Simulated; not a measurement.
# Rb2CuBiF6: a test of stability by relaxation and further scans, part 2 of 4

The task, for Rb2CuBiF6: relax the cell, disturb the structure and relax it again and break the symmetry and see whether a relaxation comes back.

DFT PBE, scalar-relativistic, plane waves, PAW.

**3. Full relaxation**

File input.yaml:

```yaml
crystal:
  lattice:
    - [0.0, 4.5233323055, 4.5233323055]
    - [4.5233323055, 0.0, 4.5233323055]
    - [4.5233323055, 4.5233323055, 0.0]
  atoms:
    - { symbol: Rb, position: [0.75, 0.75, 0.75] }
    - { symbol: Rb, position: [0.25, 0.25, 0.25] }
    - { symbol: Cu, position: [0.5, 0.5, 0.5] }
    - { symbol: Bi, position: [0.0, 0.0, 0.0] }
    - { symbol: F, position: [0.7466012, 0.2533988, 0.2533988] }
    - { symbol: F, position: [0.2533988, 0.2533988, 0.7466012] }
    - { symbol: F, position: [0.2533988, 0.7466012, 0.7466012] }
    - { symbol: F, position: [0.2533988, 0.7466012, 0.2533988] }
    - { symbol: F, position: [0.7466012, 0.2533988, 0.7466012] }
    - { symbol: F, position: [0.7466012, 0.7466012, 0.2533988] }
basis:
  ecutwfc: 420
kpoints:
  mp_grid: { grid: [6, 6, 6] }
hamiltonian:
  xc: pbe
scf:
  occupations: { method: gaussian, width: 0.02 }
output:
  forces: true
  stress: true
  eigenvalues: true
  write_density: true
  write_potential: true
  elf: true
  volumetric_format: npy
relax:
  adjacent_minimum: "off"
  f_tol: 0.005
  max_steps: 80
  cell: { stress_tol: 0.05 }
```

Command:

```
dft run input.yaml --threads 2 --pin off --max-ram 5120MiB --backend cpu --events-out ev --progress --plain --runs-dir out
```

The log of the run:

```text
Warning: RAYON_NUM_THREADS=2 ignored (pool sized by the plan → 2); use --threads N
Engine: dft, x86_64-unknown-linux-gnu
Pseudopotentials: kind: paw
Pseudopotential: Rb, paw, valence charge 9, recommended cutoff 420 eV (normal), Rb.paw
Pseudopotential: Cu, paw, valence charge 19, recommended cutoff 420 eV (normal), Cu.paw
Pseudopotential: Bi, paw, valence charge 15, recommended cutoff 420 eV (normal), Bi.paw
Pseudopotential: F, paw, valence charge 7, recommended cutoff 420 eV (normal), F.paw
Functional definition: PBE
  parameter kappa = 0.804
  parameter beta = 0.06672455060314922
  exchange = pbe_x(kappa = kappa, mu = beta*pi^2/3)
  correlation = pbe_c(beta = beta)
Crystal: 10 atoms, lattice volume = 185.100 Å³
Basis set: ecut = 420 eV, 3695 PW (Γ), exchange–correlation on 90×90×90 points (8 copies of the dense FFT grid, shifted against one another)
Bands: 57, of which v1, the nominal top of the filled ones, is band 47 counted from 1 (46 counted from 0)
Symmetry: 48 space group operations
Space group: Fm-3m (ITA 225), of the structure as read, at distance tolerance 5.7e-5 Å
k-points: 16 of 216
Non-local potential: Rb, projectors of the file, l = 0: 3, l = 1: 2, l = 2: 2
Non-local potential: Cu, projectors of the file, l = 0: 3, l = 1: 2, l = 2: 3, l = 3: 1
Non-local potential: Bi, projectors of the file, l = 0: 2, l = 1: 2, l = 2: 2, l = 3: 2
Non-local potential: F, projectors of the file, l = 0: 2, l = 1: 2, l = 2: 1
PAW form: soft (Blöchl's): semilocal exchange-correlation on the pseudo side does not see the compensation charge
PAW one-centre angular grid: Rb, 110 points (default); XC on 64 Gauss nodes
PAW one-centre angular grid: Cu, 590 points (default); XC on 64 Gauss nodes
PAW one-centre angular grid: Bi, 590 points (default); XC on 64 Gauss nodes
PAW one-centre angular grid: F, 110 points (default); XC on 64 Gauss nodes
Initial density: superposition of atomic densities (neutral atoms: chi_scale 0, normalization atom), corrected by the library's trained network
Initial wavefunctions: pseudopotential atomic-orbital guess
Functional: x = pbe(κ = 0.804, μ = 0.2195149727645171), c = pbe(β = 0.06672455060314922)
SCF iter   1: F=—  HF=-30412.294006 eV  |F-HF|=—  |Δ(HF+E_count)|=         —  Δρ=7.76e-3  dr2=1.01e-1  ethr=1.77e-3  ⟨swp⟩=7.8  Hψ=3815  notcnv=0  defer=2
preconditioner: auto → Resta (q_TF=auto, 2.437 Å⁻¹)  ε∞=3.6  [insulator: Δε(μ)=1.248 eV  Ē_g=15.446 eV  σ=0.020 eV  W_gap=1.00  n_scr=58 (ndim 8)  ℏωp=24.7 eV  f_vac=0.096  D(μ)=0.00/eV (n_scr^D=0)  ε∞_Penn≈3.6]
SCF iter   2: F=—  HF=-30412.296593 eV  |F-HF|=—  |Δ(HF+E_count)|=   2.59e-3  Δρ=8.13e-3  dr2=6.88e-2  ethr=1.07e-4  ⟨swp⟩=2.4  Hψ=1889  notcnv=0  defer=89
SCF iter   3: F=—  HF=-30412.279655 eV  |F-HF|=—  |Δ(HF+E_count)|=   1.69e-2  Δρ=1.21e-3  dr2=4.45e-3  ethr=7.32e-5  ⟨swp⟩=2.0  Hψ=1642  notcnv=0  defer=90
SCF iter   4: F=—  HF=-30412.278407 eV  |F-HF|=—  |Δ(HF+E_count)|=   1.25e-3  Δρ=6.71e-4  dr2=4.76e-4  ethr=4.74e-6  ⟨swp⟩=2.0  Hψ=1180  notcnv=0  defer=91
SCF iter   5: F=—  HF=-30412.278426 eV  |F-HF|=—  |Δ(HF+E_count)|=   1.85e-5  Δρ=3.61e-4  dr2=1.37e-4  ethr=5.07e-7  ⟨swp⟩=2.0  Hψ=901  notcnv=0  defer=91
SCF iter   6: F=—  HF=-30412.278448 eV  |F-HF|=—  |Δ(HF+E_count)|=   2.18e-5  Δρ=1.43e-4  dr2=4.16e-5  ethr=1.45e-7  ⟨swp⟩=2.0  Hψ=1573  notcnv=0  defer=91
SCF iter   7: F=—  HF=-30412.278559 eV  |F-HF|=—  |Δ(HF+E_count)|=   1.11e-4  Δρ=2.20e-5  dr2=1.06e-6  ethr=4.43e-8  ⟨swp⟩=2.0  Hψ=1005  notcnv=0  defer=91
SCF iter   8: F=-30412.278559 eV  HF=-30412.278559 eV  |F-HF|=2.03e-9  |Δ(HF+E_count)|=   2.52e-8  Δρ=4.19e-6  dr2=5.03e-8  ethr=1.06e-10  ⟨swp⟩=14.6  Hψ=7823  notcnv=0
SCF 1 converged in 8 iterations: F = -30412.278559 eV  dr2 = 5.03e-8
relax step   1: F+E_penalty+E_count = -30412.27855882 eV  Δ(F+E_penalty+E_count) = +0.000e0 eV  max|allowed force component| = 2.554e-3 eV/Å  Δτ_max = 0.0000 Å  P = +0.123 GPa  Ω = 185.100 Å³  (8 SCF iters, dr2 threshold 1.00e-7 eV, accepted)
Crystal: 10 atoms, lattice volume = 185.515 Å³
Initial density: handed on by an earlier stage of this run
Initial wavefunctions: those handed on with the density
iter 1 solved again at ethr=3.54e-7 eV; its pass at ethr=3.10e-3 eV (dr2=3.32e-4 eV) is discarded
SCF iter   1: F=—  HF=-30412.277572 eV  |F-HF|=—  |Δ(HF+E_count)|=         —  Δρ=4.05e-4  dr2=3.14e-4  ethr=3.54e-7  ⟨swp⟩=2.1  Hψ=3565  notcnv=0
preconditioner: auto → Resta (q_TF=auto, 2.436 Å⁻¹)  ε∞=3.6  [insulator: Δε(μ)=0.945 eV  Ē_g=15.411 eV  σ=0.020 eV  W_gap=1.00  n_scr=58 (ndim 8)  ℏωp=24.7 eV  f_vac=0.100  D(μ)=0.00/eV (n_scr^D=0)  ε∞_Penn≈3.6]
SCF iter   2: F=—  HF=-30412.277548 eV  |F-HF|=—  |Δ(HF+E_count)|=   2.37e-5  Δρ=4.77e-4  dr2=2.29e-4  ethr=3.34e-7  ⟨swp⟩=2.0  Hψ=1664  notcnv=0
SCF iter   3: F=—  HF=-30412.277508 eV  |F-HF|=—  |Δ(HF+E_count)|=   4.05e-5  Δρ=8.69e-5  dr2=1.51e-5  ethr=2.44e-7  ⟨swp⟩=2.0  Hψ=1659  notcnv=0
SCF iter   4: F=—  HF=-30412.277614 eV  |F-HF|=—  |Δ(HF+E_count)|=   1.06e-4  Δρ=4.29e-5  dr2=2.39e-6  ethr=1.61e-8  ⟨swp⟩=2.9  Hψ=1547  notcnv=0
SCF iter   5: F=—  HF=-30412.277614 eV  |F-HF|=—  |Δ(HF+E_count)|=   1.18e-7  Δρ=2.57e-5  dr2=7.72e-7  ethr=2.55e-9  ⟨swp⟩=2.2  Hψ=1313  notcnv=0
SCF iter   6: F=-30412.277614 eV  HF=-30412.277614 eV  |F-HF|=4.71e-9  |Δ(HF+E_count)|=   6.04e-9  Δρ=3.39e-6  dr2=1.69e-8  ethr=4.04e-11  ⟨swp⟩=8.5  Hψ=6752  notcnv=0
SCF 2 converged in 6 iterations: F = -30412.277614 eV  dr2 = 1.69e-8
relax step   2: F+E_penalty+E_count = -30412.27761382 eV  Δ(F+E_penalty+E_count) = +9.450e-4 eV  max|allowed force component| = 1.202e-2 eV/Å  Δτ_max = 0.0004 Å  P = -0.017 GPa  Ω = 185.515 Å³  energy of the carried Pulay correction = -1.072e-3 eV  (6 SCF iters, dr2 threshold 3.80e-8 eV, accepted)
Crystal: 10 atoms, lattice volume = 185.510 Å³
iter 1 solved again at ethr=4.95e-8 eV; its pass at ethr=3.10e-3 eV (dr2=4.66e-5 eV) is discarded
SCF iter   1: F=—  HF=-30412.277546 eV  |F-HF|=—  |Δ(HF+E_count)|=         —  Δρ=1.80e-4  dr2=4.79e-5  ethr=4.95e-8  ⟨swp⟩=2.0  Hψ=2804  notcnv=0
preconditioner: auto → Resta (q_TF=auto, 2.436 Å⁻¹)  ε∞=3.6  [insulator: Δε(μ)=0.968 eV  Ē_g=15.413 eV  σ=0.020 eV  W_gap=1.00  n_scr=58 (ndim 8)  ℏωp=24.7 eV  f_vac=0.100  D(μ)=0.00/eV (n_scr^D=0)  ε∞_Penn≈3.6]
SCF iter   2: F=—  HF=-30412.277521 eV  |F-HF|=—  |Δ(HF+E_count)|=   2.54e-5  Δρ=1.64e-4  dr2=2.50e-5  ethr=4.95e-8  ⟨swp⟩=2.2  Hψ=1664  notcnv=0
SCF iter   3: F=—  HF=-30412.277524 eV  |F-HF|=—  |Δ(HF+E_count)|=   2.67e-6  Δρ=6.12e-5  dr2=4.30e-6  ethr=2.66e-8  ⟨swp⟩=2.0  Hψ=1664  notcnv=0
SCF iter   4: F=—  HF=-30412.277665 eV  |F-HF|=—  |Δ(HF+E_count)|=   1.41e-4  Δρ=1.75e-5  dr2=1.45e-7  ethr=4.57e-9  ⟨swp⟩=2.1  Hψ=1222  notcnv=0
SCF iter   5: F=—  HF=-30412.277665 eV  |F-HF|=—  |Δ(HF+E_count)|=   6.90e-9  Δρ=7.11e-6  dr2=4.29e-8  ethr=1.54e-10  ⟨swp⟩=2.0  Hψ=1392  notcnv=0
SCF iter   6: F=-30412.277665 eV  HF=-30412.277665 eV  |F-HF|=2.40e-10  |Δ(HF+E_count)|=   5.72e-9  Δρ=5.36e-7  dr2=1.09e-9  ethr=9.61e-12  ⟨swp⟩=6.8  Hψ=5686  notcnv=0
SCF 3 converged in 6 iterations: F = -30412.277665 eV  dr2 = 1.09e-9
relax step   3: F+E_penalty+E_count = -30412.27766467 eV  Δ(F+E_penalty+E_count) = -5.085e-5 eV  max|allowed force component| = 4.187e-3 eV/Å  Δτ_max = 0.0008 Å  P = +0.004 GPa  Ω = 185.510 Å³  energy of the carried Pulay correction = -1.059e-3 eV  (6 SCF iters, dr2 threshold 9.03e-9 eV, accepted)
Initial wavefunctions: pseudopotential atomic-orbital guess (no wavefunctions were taken with the density)
iter 1 solved again at ethr=2.47e-7 eV; its pass at ethr=3.10e-3 eV (dr2=2.33e-4 eV) is discarded
SCF iter   1: F=—  HF=-30412.278378 eV  |F-HF|=—  |Δ(HF+E_count)|=         —  Δρ=7.65e-5  dr2=3.35e-7  ethr=2.47e-7  ⟨swp⟩=3.8  Hψ=6445  notcnv=0
preconditioner: auto → Resta (q_TF=auto, 2.436 Å⁻¹)  ε∞=3.6  [insulator: Δε(μ)=0.962 eV  Ē_g=15.412 eV  σ=0.020 eV  W_gap=1.00  n_scr=58 (ndim 8)  ℏωp=24.7 eV  f_vac=0.100  D(μ)=0.00/eV (n_scr^D=0)  ε∞_Penn≈3.6]
SCF iter   2: F=—  HF=-30412.278734 eV  |F-HF|=—  |Δ(HF+E_count)|=   3.56e-4  Δρ=3.82e-5  dr2=1.03e-7  ethr=3.56e-10  ⟨swp⟩=3.0  Hψ=2195  notcnv=0
SCF iter   3: F=—  HF=-30412.278805 eV  |F-HF|=—  |Δ(HF+E_count)|=   7.09e-5  Δρ=1.24e-5  dr2=3.11e-8  ethr=1.09e-10  ⟨swp⟩=2.0  Hψ=1380  notcnv=0
SCF iter   4: F=—  HF=-30412.278811 eV  |F-HF|=—  |Δ(HF+E_count)|=   6.53e-6  Δρ=5.02e-6  dr2=2.75e-8  ethr=3.30e-11  ⟨swp⟩=2.0  Hψ=1664  notcnv=0
SCF iter   5: F=—  HF=-30412.278811 eV  |F-HF|=—  |Δ(HF+E_count)|=   1.57e-7  Δρ=7.68e-7  dr2=6.21e-10  ethr=2.93e-11  ⟨swp⟩=2.0  Hψ=992  notcnv=0
SCF iter   6: F=-30412.278811 eV  HF=-30412.278811 eV  |F-HF|=1.31e-10  |Δ(HF+E_count)|=   4.70e-9  Δρ=2.04e-7  dr2=4.55e-11  ethr=1.00e-12  ⟨swp⟩=5.2  Hψ=4741  notcnv=0
SCF 4 converged in 6 iterations: F = -30412.278811 eV  dr2 = 4.55e-11
relax step   4: F+E_penalty+E_count = -30412.27881133 eV  Δ(F+E_penalty+E_count) = -1.147e-3 eV  max|allowed force component| = 4.164e-3 eV/Å  Δτ_max = 0.0000 Å  P = +0.016 GPa  Ω = 185.510 Å³  stress off target by 1.56e-2 GPa  SCF on the basis re-selected at this cell (its energy is not comparable with the rows above)  (6 SCF iters)
basis re-selected at this cell: Δ(F+E_penalty+E_count) = -1.147e-3 eV, ΔP = +0.012 GPa vs the last step (what re-selecting the basis moved, of the pressure what is left beyond the Pulay correction that the steps carried, after the strain that the cell walked since its last selection, with what the two solves' SCF thresholds leave and, on support functions, any second-order correction that the steps lacked; it is no measure of the basis error at this ecutwfc). This SCF's stress stands 1.56e-2 GPa from its target on what of the cell is left free (relax.cell.stress_tol is 5.00e-2 GPa) and its largest allowed force component is 4.16e-3 eV/Å (relax.f_tol is 5.00e-3 eV/Å): within both
SCF converged after 6 iterations
Free energy (F): -30412.278811 eV
Harris-Foulkes:  -30412.278811 eV  (|F-HF|=1.31e-10)
Internal energy: -30412.278811 eV  (E = F + TS)
E sigma→0 (E₀):  -30412.278811 eV
Fermi energy:    7.481659 eV
--- Per-component energies (eV) ---
  E_band       = -988.646460
  E_kinetic    = 2223.011567
  E_local      = -12852.605467  (includes V_loc(G=0)·N_el)
  E_nonlocal   = 1768.373632
  E_hartree    = 5133.749396
  E_xc         = -979.986354
  E_vxc        = -1145.316335  (∫ρ·V_xc dr)
  E_paw        = -18786.415502  (= ΣΔE_a)
  E_vpaw       = -1249.621794  (= ΣTr[D̂ρ^β])
  E_aug_tail   = 0.012524  (compensation charges beyond the density's cutoff)
  E_ewald      = -6918.418608
  E_smearing   = -0.000000  (= −TS)
  E_closure    = 0.000000  (closes the sum)
  Σ components = -30412.278811   (vs F -30412.278811, Δ=0.00e0)
--- Forces (eV/Å), atoms counted from 1 ---
  atom   1  Rb    -0.00000000    -0.00000000    -0.00000000
  atom   2  Rb     0.00000000     0.00000000     0.00000000
  atom   3  Cu     0.00000000    -0.00000000    -0.00000000
  atom   4  Bi    -0.00000000     0.00000000    -0.00000000
  atom   5  F     -0.00416387     0.00000000    -0.00000000
  atom   6  F      0.00000000     0.00000000    -0.00416387
  atom   7  F      0.00416387    -0.00000000     0.00000000
  atom   8  F      0.00000000    -0.00416387    -0.00000000
  atom   9  F     -0.00000000     0.00416387     0.00000000
  atom  10  F     -0.00000000    -0.00000000     0.00416387
  max |Σ_I F_I| component: 4.34e-18 eV/Å
--- Stress (GPa, compression-positive) ---
        0.015570      -0.000000      -0.000000
       -0.000000       0.015570      -0.000000
       -0.000000      -0.000000       0.015570
  P = ⅓ Tr σ = 0.0156 GPa (0.156 kbar)
--- Band table (eV; the first three rows and the last of 16) ---
  k-point 0: bands = ["-103.3747", "-60.8272", "-60.8272", "-60.8272", "-20.6202", "-20.5904", "-18.1315", "-18.1315", "-17.5270", "-17.5270", "-17.5270", "-17.3708", "-17.0902", "-17.0902", "-17.0902", "-16.3191", "-16.3191", "-5.2444", "-4.8228", "-4.8228", "-4.8228", "-4.6968", "-4.6968", "-4.6968", "-0.1537", "-0.1537", "-0.1537", "1.1998", "1.1998", "1.2194", "1.2194", "1.2194", "1.7399", "1.7399", "1.7399", "1.8276", "1.8276", "1.8276", "2.1054", "2.1054", "2.1054", "2.2239", "6.3205", "6.3205", "6.3205", "6.8448", "6.8448", "8.7006", "8.7006", "8.7006", "9.3033", "11.4455", "11.4455", "12.4777", "13.6063", "13.6063", "13.6063"]
  k-point 1: bands = ["-103.3747", "-60.8272", "-60.8272", "-60.8272", "-20.6174", "-20.5917", "-18.1339", "-18.1339", "-17.5269", "-17.5269", "-17.5268", "-17.3579", "-17.1085", "-17.0822", "-17.0822", "-16.3254", "-16.3254", "-5.2282", "-4.8090", "-4.8090", "-4.7949", "-4.6993", "-4.6993", "-4.6703", "-0.3009", "-0.1153", "-0.1153", "1.1657", "1.1657", "1.1816", "1.2407", "1.2407", "1.5758", "1.6942", "1.6942", "1.7635", "1.8299", "1.8299", "2.0531", "2.0531", "2.0806", "2.5894", "6.3177", "6.3225", "6.3225", "6.7756", "6.7756", "8.3834", "8.8960", "8.8960", "9.8720", "11.5967", "11.5967", "12.2900", "13.3416", "13.3581", "13.3581"]
  k-point 2: bands = ["-103.3747", "-60.8272", "-60.8272", "-60.8272", "-20.6105", "-20.5958", "-18.1386", "-18.1386", "-17.5269", "-17.5269", "-17.5266", "-17.3241", "-17.1531", "-17.0659", "-17.0659", "-16.3384", "-16.3384", "-5.1961", "-4.7749", "-4.7749", "-4.7251", "-4.7108", "-4.7108", "-4.6273", "-0.5672", "-0.0290", "-0.0290", "1.0844", "1.0844", "1.1196", "1.2991", "1.3060", "1.3060", "1.5775", "1.5775", "1.8280", "1.8344", "1.8344", "1.9551", "1.9551", "2.0123", "3.0635", "6.3106", "6.3247", "6.3247", "6.6659", "6.6659", "8.0781", "9.2761", "9.2761", "10.7627", "11.9333", "12.0043", "12.0043", "13.1132", "13.1566", "13.1566"]
  k-point 15: bands = ["-103.3747", "-60.8272", "-60.8272", "-60.8272", "-20.6038", "-20.5992", "-18.1594", "-18.1353", "-17.5268", "-17.5267", "-17.5265", "-17.2824", "-17.1029", "-17.0926", "-17.0892", "-16.3882", "-16.3298", "-5.1911", "-4.7645", "-4.7478", "-4.6837", "-4.6595", "-4.6431", "-4.6273", "-0.3145", "-0.0682", "-0.0003", "0.6404", "0.9811", "1.1062", "1.1334", "1.5202", "1.5463", "1.5565", "1.5943", "1.6279", "1.6323", "1.6768", "1.6977", "1.8493", "2.0286", "3.1541", "6.3274", "6.3386", "6.3476", "6.7253", "6.9698", "8.9947", "9.0366", "9.1410", "10.6542", "12.1057", "12.1432", "12.4875", "13.0137", "13.2262", "13.3838"]
--- Relaxed structure (3 steps of the walk, 3 accepted, 1 SCFs on fresh bases) ---
  F+E_penalty+E_count = -30412.27881133 eV   max|allowed force component| = 4.164e-3 eV/Å   (the final SCF, on the basis selected at the relaxed cell)
  cell:  # Å, volume = 185.5097 Å³
    - [2.5874936104547917e-34, 4.526670730575102, 4.526670730575102]
    - [4.526670730575102, 5.174987220909585e-35, 4.526670730575102]
    - [4.526670730575102, 4.526670730575102, 6.050754289063512e-35]
  atoms:
    - { symbol: Rb, position: [0.7500000000000001, 0.7500000000000001, 0.7500000000000001] }
    - { symbol: Rb, position: [0.25, 0.25, 0.25] }
    - { symbol: Cu, position: [0.5, 0.5, 0.5] }
    - { symbol: Bi, position: [4.7938205697033955e-21, 1.198455142425902e-21, -2.396910284851651e-21] }
    - { symbol: F, position: [0.7466433329318483, 0.2533566670681517, 0.25335666706815174] }
    - { symbol: F, position: [0.2533566670681517, 0.2533566670681517, 0.7466433329318483] }
    - { symbol: F, position: [0.25335666706815185, 0.7466433329318481, 0.746643332931848] }
    - { symbol: F, position: [0.2533566670681517, 0.7466433329318483, 0.25335666706815174] }
    - { symbol: F, position: [0.7466433329318481, 0.25335666706815185, 0.746643332931848] }
    - { symbol: F, position: [0.7466433329318481, 0.7466433329318481, 0.25335666706815185] }
```

Wall time 85 s (2 threads of Intel Xeon at 2.50GHz (Skylake/Cascade Lake), shared host); peak memory 0.61 GiB.

Relaxation path:

| step | E - E(step 1) (eV/cell) | largest force component (eV/Å) | pressure (GPa) | volume (Å³) |
| --- | --- | --- | --- | --- |
| 1 | 0.0000 | 0.0026 | 0.12 | 185.10 |
| 2 | 0.0009 | 0.0120 | -0.02 | 185.51 |
| 3 | 0.0009 | 0.0042 | 0.00 | 185.51 |
| 4 | -0.0003 | 0.0042 | 0.02 | 185.51 |

Step 1 is the start. Step 4 repeats the geometry before it on a plane-wave basis chosen anew for that cell, so its energy need not be comparable with the rows above.

Lengths and angles in the start's conventional setting:

|  | before | after | change |
| --- | --- | --- | --- |
| a (Å) | 9.047 | 9.053 | +0.1 % |
| b (Å) | 9.047 | 9.053 | +0.1 % |
| c (Å) | 9.047 | 9.053 | +0.1 % |
| volume (Å³/atom) | 18.51 | 18.55 | +0.2 % |
| shortest distance (Å) | 2.231 | 2.233 | +0.1 % |
| space group (0.01 Å) | Fm-3m | Fm-3m | same |

Forces and stress were held to the start's 48 operations: a distortion of lower symmetry was not tested.

The maps below are laid out on this run's own conventional cell (a, b, c = 9.053, 9.053, 9.053 Å).

Density in a lattice plane of the grid's cell (edges 9.05 and 9.05 Å, at 0.000 of the third edge), which holds Cu and Bi and F.

Ten even steps from '0' (0.01 e/Å³) to '9' (58.94 e/Å³):
```
000000000000200000000000
000000000000000000000000
000000000000000000000000
000000000000000000000000
210000000001210000000001
000000000000000000000000
000000000000000000000000
000000000000000000000000
200000000000000000000000
930001200001110000210003
200000000000000000000000
000000000000000000000000
000000000000000000000000
000000000000000000000000
210000000001210000000001
000000000000000000000000
000000000000000000000000
000000000000000000000000
000000000000200000000000
110000210003930001200001
```
Columns run along the first of these edges and rows up along the second, over one cell in 24 and 20 even steps from the bottom left corner. Atoms in the plane (fractional): Cu at (0.00, 0.50), Cu at (0.50, 1.00), Bi at (0.00, 0.00), Bi at (0.50, 0.50), F at (0.25, 1.00), F at (0.75, 0.50), F at (0.00, 0.25), F at (0.50, 0.75), F at (0.25, 0.50), F at (0.75, 1.00), F at (0.00, 0.75), F at (0.50, 0.25).

ELF in the same plane.

Ten even steps from '0' (0.00) to '9' (0.90):
```
134248886013531068884243
443125762001110026752134
321000100013431000100012
886200000278887200000268
588400000488588400000488
887200000268886200000278
431000100012321000100013
110026752134443125762001
531068884243134248886013
961177586241714268577116
531068884243134248886013
110026752134443125762001
431000100012321000100013
887200000268886200000278
588400000488588400000488
886200000278887200000268
321000100013431000100012
443125762001110026752134
134248886013531068884243
714268577116961177586241
```
Columns run along the first of these edges and rows up along the second, over one cell in 24 and 20 even steps from the bottom left corner. Atoms in the plane (fractional): Cu at (0.00, 0.50), Cu at (0.50, 1.00), Bi at (0.00, 0.00), Bi at (0.50, 0.50), F at (0.25, 1.00), F at (0.75, 0.50), F at (0.00, 0.25), F at (0.50, 0.75), F at (0.25, 0.50), F at (0.75, 1.00), F at (0.00, 0.75), F at (0.50, 0.25).

Both are smooth fields of the valence electrons: close to the nuclei they are not physical.

The highest ELF values outside the cores: 0.82 in the shell around F, 0.6 Å from F; 0.82 beside F, off the lines to its neighbours, 0.6 Å from F.

(Part 2 of 4 ends here.)
